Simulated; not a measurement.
Relaxation of a periodic cell of 17 atoms, K8BCl8 (host KCl, host structure Fm-3m, interstitial B), to a largest force component of 0.08 eV/Å in at most 25 steps.

Theory: DFT PBE, scalar-relativistic, plane waves, PAW. Settings: cutoff 420 eV, k mesh 1x1x1, fermi-dirac smearing 0.05 eV, spin collinear.

```xyz
17
Lattice="0.0000 6.2860 6.2860 6.2860 0.0000 6.2860 6.2860 6.2860 0.0000" Properties=species:S:1:pos:R:3:forces:R:3
K 0.000 0.000 0.000 0.01 0.08 0.08
Cl 3.143 3.143 3.143 -0.04 -0.01 -0.01
K 3.143 3.143 0.000 -0.06 0.01 0.00
Cl 6.286 6.286 3.143 0.00 0.04 -0.03
K 3.143 0.000 3.143 -0.07 0.01 0.01
Cl 6.286 3.143 6.286 0.00 -0.03 0.03
K 6.286 3.143 3.143 -0.46 0.61 0.59
Cl 9.429 6.286 6.286 0.64 -0.34 -0.36
K 0.000 3.143 3.143 0.03 -0.09 -0.08
Cl 3.143 6.286 6.286 -0.03 0.01 0.01
K 3.143 6.286 3.143 0.30 -0.25 0.23
Cl 6.286 9.429 6.286 0.02 -0.08 0.04
K 3.143 3.143 6.286 0.26 0.19 -0.21
Cl 6.286 6.286 9.429 0.03 0.06 -0.08
K 6.286 6.286 6.286 -0.39 -0.54 -0.55
Cl 9.429 9.429 9.429 0.56 0.25 0.25
B 7.740 7.846 7.884 -0.81 0.07 0.07
```

Where does it end, and by what steps?

It converged. The threshold is loose, so the end isn't yet a minimum. Limits of this set-up: coarse k mesh. After 5 steps the energy has fallen by 0.815 eV; K7 moved furthest, 0.48 Å.

```csv
step,energy less start (eV),largest force component (eV/Å),accepted
0,0.0000,0.808,yes
1,-0.4753,0.470,yes
2,-0.6813,0.131,yes
3,-0.7633,0.140,yes
4,-0.7940,0.088,yes
5,-0.8151,0.068,yes
```

```xyz
17
Lattice="0.0000 6.2860 6.2860 6.2860 0.0000 6.2860 6.2860 6.2860 0.0000" Properties=species:S:1:pos:R:3
K 0.092 -0.129 -0.127
Cl 3.112 3.289 3.289
K 3.093 3.006 0.101
Cl 6.331 6.455 2.973
K 3.093 0.106 3.000
Cl 6.317 2.980 6.451
K 6.178 3.477 3.468
Cl 9.664 6.063 6.055
K 0.080 3.245 3.251
Cl 3.171 6.110 6.109
K 3.229 6.470 2.946
Cl 6.111 9.101 6.568
K 3.190 2.938 6.483
Cl 6.112 6.565 9.097
K 6.349 6.031 6.020
Cl 9.694 9.662 9.657
B 7.355 7.909 7.975
```

Time of the run: 59 s on 1 thread of Arm Neoverse V1 (shared host), peak memory 0.63 GiB.
